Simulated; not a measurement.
# TiNbC2 (R-3m): settings compared

Aim: see how the results for TiNbC2 move with the level of theory and the settings. Levels: PBEsol, r2SCAN. Tasks: elastic constants, density of states, single point, equation of state.

All numbers are computed with an electronic-structure code; they aren't measurements. Logs are shortened: lines on timing, memory, paths and dates and some standing lists are left out, and cuts for length are marked.

## Step 1: The structure

Symmetry: R-3m, No. 166, trigonal system. The conventional cell has a = 3.130 Å, b = 3.130 Å, c = 15.290 Å, α = 90.00°, β = 90.00°, γ = 120.00°. Nb (site symmetry -3m) has 6 C at 2.23 Å as nearest neighbours. Around Ti (site symmetry -3m) lie 6 C at 2.19 Å. C (site symmetry 3m) has 3 Ti at 2.19 Å and 3 Nb at 2.23 Å as nearest neighbours.

The cell comes from a database or a generator and needn't be the stable form of this composition.

## Step 2: Elastic constants, PBEsol

Input file input.yaml:

```yaml
crystal:
  lattice:
    - [1.5652178648, 0.9036789556, 5.0966946444]
    - [-1.5652178648, 0.9036789556, 5.0966946444]
    - [0.0, -1.8073579112, 5.0966946444]
  atoms:
    - { symbol: Nb, position: [0.0, 0.0, 0.0] }
    - { symbol: Ti, position: [0.5, 0.5, 0.5] }
    - { symbol: C, position: [0.2475688, 0.2475688, 0.2475688] }
    - { symbol: C, position: [0.7524312, 0.7524312, 0.7524312] }
hamiltonian:
  xc: pbesol
  pseudopotentials: { kind: paw }
kpoints:
  mp_grid: { grid: [8, 8, 8] }
scf:
  occupations: { method: fermi_dirac, width: 0.05 }
output:
  forces: true
  stress: true
elastic:
  mode: relaxed_ion
  stencil: two_point
```

Potentials or basis: built-in PAW.

Run with:

```sh
> dft run input.yaml --threads 2 --pin off --max-ram 5632MiB --backend cpu --events-out ev --progress --plain --runs-dir out
```

What it wrote:

```text
Warning: RAYON_NUM_THREADS=2 ignored (pool sized by the plan → 2); use --threads N
Engine: dft, aarch64-unknown-linux-gnu
Pseudopotentials: kind: paw
Pseudopotential: Nb, paw, valence charge 13, recommended cutoff 420 eV (normal), Nb.paw
Pseudopotential: Ti, paw, valence charge 12, recommended cutoff 420 eV (normal), Ti.paw
Pseudopotential: C, paw, valence charge 4, recommended cutoff 420 eV (normal), C.paw
Functional definition: PBEsol
  exchange = pbesol_x
  correlation = pbesol_c
Crystal: 4 atoms, lattice volume = 43.254 Å³
Basis set: ecut = 420 eV, 821 PW (Γ), exchange–correlation on 80×80×80 points (8 copies of the dense FFT grid, shifted against one another)
Bands: 21, of which v1, the nominal top of the filled ones, is band 17 counted from 1 (16 counted from 0)
Symmetry: 12 space group operations
Space group: R-3m (ITA 166), of the structure as read, at distance tolerance 3.5e-5 Å
k-points: 65 of 512
Non-local potential: Nb, projectors of the file, l = 0: 3, l = 1: 2, l = 2: 2, l = 3: 1
Non-local potential: Ti, projectors of the file, l = 0: 3, l = 1: 2, l = 2: 3, l = 3: 1
Non-local potential: C, projectors of the file, l = 0: 2, l = 1: 2, l = 2: 1
PAW form: soft (Blöchl's): semilocal exchange-correlation on the pseudo side does not see the compensation charge
PAW frozen core: Nb, regenerated for the run's functional, and the local potential with it (the file was generated under x = pbe(κ = 0.804, μ = 0.2195149727645171), c = pbe(β = 0.06672455060314922))
PAW frozen core: Ti, regenerated for the run's functional, and the local potential with it (the file was generated under x = pbe(κ = 0.804, μ = 0.2195149727645171), c = pbe(β = 0.06672455060314922))
PAW frozen core: C, regenerated for the run's functional, and the local potential with it (the file was generated under x = pbe(κ = 0.804, μ = 0.2195149727645171), c = pbe(β = 0.06672455060314922))
PAW one-centre angular grid: Nb, 590 points (default); XC on 64 Gauss nodes
PAW one-centre angular grid: Ti, 590 points (default); XC on 64 Gauss nodes
PAW one-centre angular grid: C, 110 points (default); XC on 64 Gauss nodes
Initial density: superposition of atomic densities (neutral atoms: chi_scale 0, normalization atom), corrected by the library's trained network
Initial wavefunctions: pseudopotential atomic-orbital guess
Functional: x = pbesol(κ = 0.804, μ = 0.12345679012345678), c = pbesol(β = 0.046)
SCF iter   1: F=—  HF=-7465.906074 eV  |F-HF|=—  |Δ(HF+E_count)|=         —  Δρ=8.50e-3  dr2=3.73e-2  ethr=1.77e-3  ⟨swp⟩=5.1  Hψ=6040  notcnv=0
preconditioner: auto → Kerker (q_TF=auto, 2.608 Å⁻¹)  [metal: Δε(μ)=0.020 eV  Ē_g=7.137 eV  σ=0.050 eV  W_gap=0.10  n_scr=16 (ndim 8)  ℏωp=23.3 eV  f_vac=0.000  D(μ)=1.41/eV (n_scr^D=8)]
SCF iter   2: F=—  HF=-7465.898483 eV  |F-HF|=—  |Δ(HF+E_count)|=   7.59e-3  Δρ=3.66e-3  dr2=6.54e-3  ethr=1.13e-4  ⟨swp⟩=2.0  Hψ=2132  notcnv=0  defer=2
SCF iter   3: F=—  HF=-7465.896921 eV  |F-HF|=—  |Δ(HF+E_count)|=   1.56e-3  Δρ=5.11e-4  dr2=7.03e-5  ethr=1.98e-5  ⟨swp⟩=2.0  Hψ=2097  notcnv=0  defer=2
SCF iter   4: F=—  HF=-7465.896924 eV  |F-HF|=—  |Δ(HF+E_count)|=   3.48e-6  Δρ=9.16e-5  dr2=2.44e-6  ethr=2.13e-7  ⟨swp⟩=2.0  Hψ=1836  notcnv=0  defer=2
SCF iter   5: F=—  HF=-7465.896923 eV  |F-HF|=—  |Δ(HF+E_count)|=   1.39e-6  Δρ=2.08e-5  dr2=1.95e-7  ethr=7.38e-9  ⟨swp⟩=2.0  Hψ=1910  notcnv=0  defer=2
SCF iter   6: F=—  HF=-7465.896923 eV  |F-HF|=—  |Δ(HF+E_count)|=   1.73e-8  Δρ=4.71e-6  dr2=1.21e-8  ethr=5.91e-10  ⟨swp⟩=2.3  Hψ=1889  notcnv=0  defer=2
SCF iter   7: F=—  HF=-7465.896923 eV  |F-HF|=—  |Δ(HF+E_count)|=   2.24e-9  Δρ=1.02e-6  dr2=5.11e-10  ethr=3.68e-11  ⟨swp⟩=2.0  Hψ=1902  notcnv=0  defer=2
SCF iter   8: F=—  HF=-7465.896923 eV  |F-HF|=—  |Δ(HF+E_count)|=  6.28e-11  Δρ=1.62e-7  dr2=9.67e-12  ethr=1.55e-12  ⟨swp⟩=2.3  Hψ=1901  notcnv=0  defer=2
SCF iter   9: F=—  HF=-7465.896923 eV  |F-HF|=—  |Δ(HF+E_count)|=  9.09e-13  Δρ=2.76e-8  dr2=5.99e-13  ethr=2.93e-14 (applied; sched 1.00e-12)  ⟨swp⟩=2.5  Hψ=2167  notcnv=0  defer=2
SCF iter  10: F=-7465.896923 eV  HF=-7465.896923 eV  |F-HF|=0.00e0  |Δ(HF+E_count)|=  1.82e-12  Δρ=7.14e-9  dr2=5.31e-14  ethr=1.00e-12  ⟨swp⟩=4.1  Hψ=4299  notcnv=0
SCF 1 converged in 10 iterations: F = -7465.896923 eV  dr2 = 5.31e-14
relax step   1: F+E_penalty+E_count = -7465.89692273 eV  Δ(F+E_penalty+E_count) = +0.000e0 eV  max|allowed force component| = 2.015e-1 eV/Å  Δτ_max = 0.0000 Å  (10 SCF iters, accepted)
Initial density: handed on by an earlier stage of this run
Initial wavefunctions: pseudopotential atomic-orbital guess (no wavefunctions were taken with the density)
iter 1 solved again at ethr=2.16e-3 eV; its pass at ethr=3.10e-3 eV (dr2=7.13e-1 eV) is discarded
SCF iter   1: F=—  HF=-7466.002655 eV  |F-HF|=—  |Δ(HF+E_count)|=         —  Δρ=2.00e-2  dr2=7.15e-1  ethr=2.16e-3  ⟨swp⟩=1.0  Hψ=7745  notcnv=0
preconditioner: auto → Kerker (q_TF=auto, 2.608 Å⁻¹)  [metal: Δε(μ)=0.056 eV  Ē_g=7.229 eV  σ=0.050 eV  W_gap=0.27  n_scr=16 (ndim 8)  ℏωp=23.3 eV  f_vac=0.000  D(μ)=1.35/eV (n_scr^D=8)]
[... 373 lines left out ...]
SCF iter   5: F=-7465.898777 eV  HF=-7465.898777 eV  |F-HF|=9.09e-13  |Δ(HF+E_count)|=  1.82e-12  Δρ=1.27e-8  dr2=1.46e-14  ethr=3.03e-16 (applied; sched 1.00e-12)  ⟨swp⟩=1.0  Hψ=3150  notcnv=0
iter 6 did not close the SCF: its close was put off for the readings that it lacked (scf_convergence_deferred on its scf_iter line)
SCF iter   6: F=-7465.898777 eV  HF=-7465.898777 eV  |F-HF|=2.73e-12  |Δ(HF+E_count)|=  9.09e-13  Δρ=1.05e-8  dr2=1.01e-14  ethr=3.03e-16 (applied; sched 1.00e-12)  ⟨swp⟩=1.0  Hψ=3150  notcnv=0
SCF iter   7: F=-7465.898777 eV  HF=-7465.898777 eV  |F-HF|=1.82e-12  |Δ(HF+E_count)|=  9.09e-13  Δρ=8.78e-9  dr2=7.04e-15  ethr=1.00e-12  ⟨swp⟩=1.3  Hψ=6946  notcnv=0
SCF 28 converged in 7 iterations: F = -7465.898777 eV  dr2 = 7.04e-15
SCF converged after 11 iterations
Free energy (F): -7465.898884 eV
Harris-Foulkes:  -7465.898884 eV  (|F-HF|=1.82e-12)
Internal energy: -7465.887386 eV  (E = F + TS)
E sigma→0 (E₀):  -7465.893135 eV
Entropy (-TS):   -0.011498 eV (-2.874 meV/atom)
Fermi energy:    16.589488 eV
--- Per-component energies (eV) ---
  E_band       = -153.717416
  E_kinetic    = 843.715852
  E_local      = -1495.277000  (includes V_loc(G=0)·N_el)
  E_nonlocal   = 178.544414
  E_hartree    = 532.039813
  E_xc         = -369.312572
  E_vxc        = -456.326081  (∫ρ·V_xc dr)
  E_paw        = -4227.778163  (= ΣΔE_a)
  E_vpaw       = -288.454339  (= ΣTr[D̂ρ^β])
  E_aug_tail   = 0.000111  (compensation charges beyond the density's cutoff)
  E_ewald      = -2928.190136
  E_core_change = 0.370294  (= ΣΔE_core)
  E_smearing   = -0.011498  (= −TS)
  E_closure    = 0.000000  (closes the sum)
  Σ components = -7465.898884   (vs F -7465.898884, Δ=0.00e0)
--- Forces (eV/Å), atoms counted from 1 ---
  atom   1  Nb     0.00000000     0.00000000     0.00000000
  atom   2  Ti     0.00000000     0.00000000     0.00000000
  atom   3  C      0.00000000     0.00000000     0.00000195
  atom   4  C      0.00000000    -0.00000000    -0.00000195
  max |Σ_I F_I| component: 4.24e-22 eV/Å
--- Stress (GPa, compression-positive) ---
       -9.000482       0.000000       0.000000
        0.000000      -9.000482       0.000000
        0.000000       0.000000      -8.568397
  P = ⅓ Tr σ = -8.8565 GPa (-88.565 kbar)
--- Band table (eV; the first three rows and the last of 65) ---
  k-point 0: bands = ["-40.2910", "-38.7524", "-16.7754", "-16.5094", "-16.5094", "-14.9106", "-14.5753", "-14.5753", "3.6114", "7.1959", "9.7176", "12.3817", "12.3817", "16.1060", "16.1060", "16.1834", "17.1462", "17.1462", "17.1586", "17.5046", "17.5046"]
  k-point 1: bands = ["-40.2853", "-38.7408", "-16.7597", "-16.5558", "-16.5197", "-14.8997", "-14.6824", "-14.5989", "3.9446", "6.9392", "10.1132", "12.4891", "12.5661", "14.7735", "15.3042", "15.4347", "16.1951", "17.1679", "17.9266", "18.6150", "18.6903"]
  k-point 2: bands = ["-40.2715", "-38.7126", "-16.7220", "-16.6665", "-16.5447", "-14.9343", "-14.8720", "-14.6554", "4.7879", "6.5166", "10.9220", "12.5870", "12.7612", "12.9608", "14.1783", "14.5964", "16.2601", "17.8684", "18.3478", "18.6845", "18.9263"]
  k-point 64: bands = ["-40.2900", "-38.7537", "-16.7277", "-16.5090", "-16.5090", "-14.9741", "-14.5760", "-14.5760", "4.8332", "5.1182", "12.3730", "13.0765", "13.2412", "13.2412", "14.1270", "14.1270", "17.2066", "17.2066", "17.6281", "17.6281", "18.2360"]
--- Elastic constants: 3 strain directions × 2 members + reference (group order 12) ---
  dense FFT box of the reference and of every strained cell: 40×40×40
  strains applied: 11, 33, 23; error gains: componentwise 1.00 (the most a stress slope's error grows in a printed constant), spectral 1.41 (1 for all six strains in a standard setting)
  reference relaxed by the batch: 3 steps; max|allowed force component| 2.02e-1 eV/Å at the deck's positions, 1.95e-6 at the last accepted step, 1.95e-6 by the solve of record
  largest displacement 9.7e-3 Å; the constants are those of the deck's cell at these positions:
  atoms:
    - { symbol: Nb, position: [-1.9767428692836604e-35, -1.8658307498185288e-35, 3.843803691461198e-35] }
    - { symbol: Ti, position: [0.5, 0.5, 0.5000000000000001] }
    - { symbol: C, position: [0.24820483191418918, 0.24820483191418918, 0.2482048319141892] }
    - { symbol: C, position: [0.7517951680858108, 0.7517951680858108, 0.7517951680858108] }
  C = ∂σ_k/∂η_j (tension-positive GPa; Voigt order 11 22 33 23 13 12):
       507.758    120.619    141.327     22.343      0.000      0.000
       120.619    507.758    141.327    -22.343      0.000      0.000
       141.769    141.769    476.929      0.000      0.000      0.000
        22.352    -22.352     -0.000    198.860      0.000      0.000
        -0.000      0.000      0.000      0.000    198.860     22.352
        -0.000      0.000      0.000      0.000     22.343    193.569
  reference stress σ⁰ (GPa):      9.000      9.000      8.568     -0.000     -0.000     -0.000
  C* (energy form; C + prestress term) asymmetry max|C*_kj − C*_jk| = 1.040e-2 GPa — a small one proves nothing (zero by symmetry where the batch's group is 432, −43m or m−3m); a large one is finite-difference/SCF noise where every solve meets its electron count
  moduli (Voigt/Reuss/Hill, GPa): K = 255.54/255.52/255.53   G = 190.84/188.23/189.53   E = 455.89   ν = 0.203
  mechanically stable: yes (min eigenvalue of sym C = 173.71 GPa)
  strain η (Voigt 11):  stress-route row diagonal C_11 = 507.76 GPa, energy-path curvature d²(F+E_count+ΔE)/dδ²/Ω₀ = 507.59 GPa
         δ    σ_11 (GPa)             F (eV)   n_scf  n_hpsi   n_pw
    -2.000e-3       7.9789       -7465.9034710       7   46218    858   relax 4 steps, max|allowed force component| 1.42e-6 eV/Å
     2.000e-3      10.0099       -7465.8937359       7   46011    866   relax 3 steps, max|allowed force component| 6.65e-8 eV/Å
  strain η (Voigt 33):  stress-route row diagonal C_33 = 476.93 GPa, energy-path curvature d²(F+E_count+ΔE)/dδ²/Ω₀ = 476.95 GPa
         δ    σ_33 (GPa)             F (eV)   n_scf  n_hpsi   n_pw
    -2.000e-3       7.6115       -7465.9032299       7   20548    856   relax 2 steps, max|allowed force component| 3.34e-5 eV/Å
     2.000e-3       9.5192       -7465.8940077       7   19805    858   relax 3 steps, max|allowed force component| 6.04e-9 eV/Å
  strain η (Voigt 23):  stress-route row diagonal C_44 = 198.86 GPa, energy-path curvature d²(F+E_count+ΔE)/dδ²/Ω₀ = 194.52 GPa
         δ    σ_23 (GPa)             F (eV)   n_scf  n_hpsi   n_pw
    -2.000e-3      -0.3970       -7465.8987798       7   46209    858   relax 3 steps, max|allowed force component| 8.91e-8 eV/Å
     2.000e-3       0.3984       -7465.8987772       7   46154    858   relax 3 steps, max|allowed force component| 3.76e-8 eV/Å
```

It took 1.8 min on 2 threads of Arm Neoverse V1, shared host; peak memory 0.5 GiB.

What came out:

- Free energy: -7465.8989 eV
- Pressure: -8.9 GPa
- Band gap on the k mesh: none (metal or under the smearing width)
- Voigt bulk modulus: 256 GPa

Stress tensor (GPa, compression positive):
```
-9.00  0.00  0.00
 0.00 -9.00  0.00
 0.00  0.00 -8.57
```

Elastic tensor in Voigt notation (GPa, in the Cartesian axes of the cell as first typed):
```
508 121 141  22   0   0
121 508 141 -22   0   0
142 142 477   0   0   0
 22 -22   0 199   0   0
  0   0   0   0 199  22
  0   0   0   0  22 194
```

Caveat: the cell is more than 3 GPa from zero pressure, which shifts response properties; elastic constants of metals need much finer meshes, so these are rough; the PAW data sets come from PBE, with cores solved anew for the run's functional, which leaves a small shift of forces and pressure.

(Continued in part 2 of 2.)
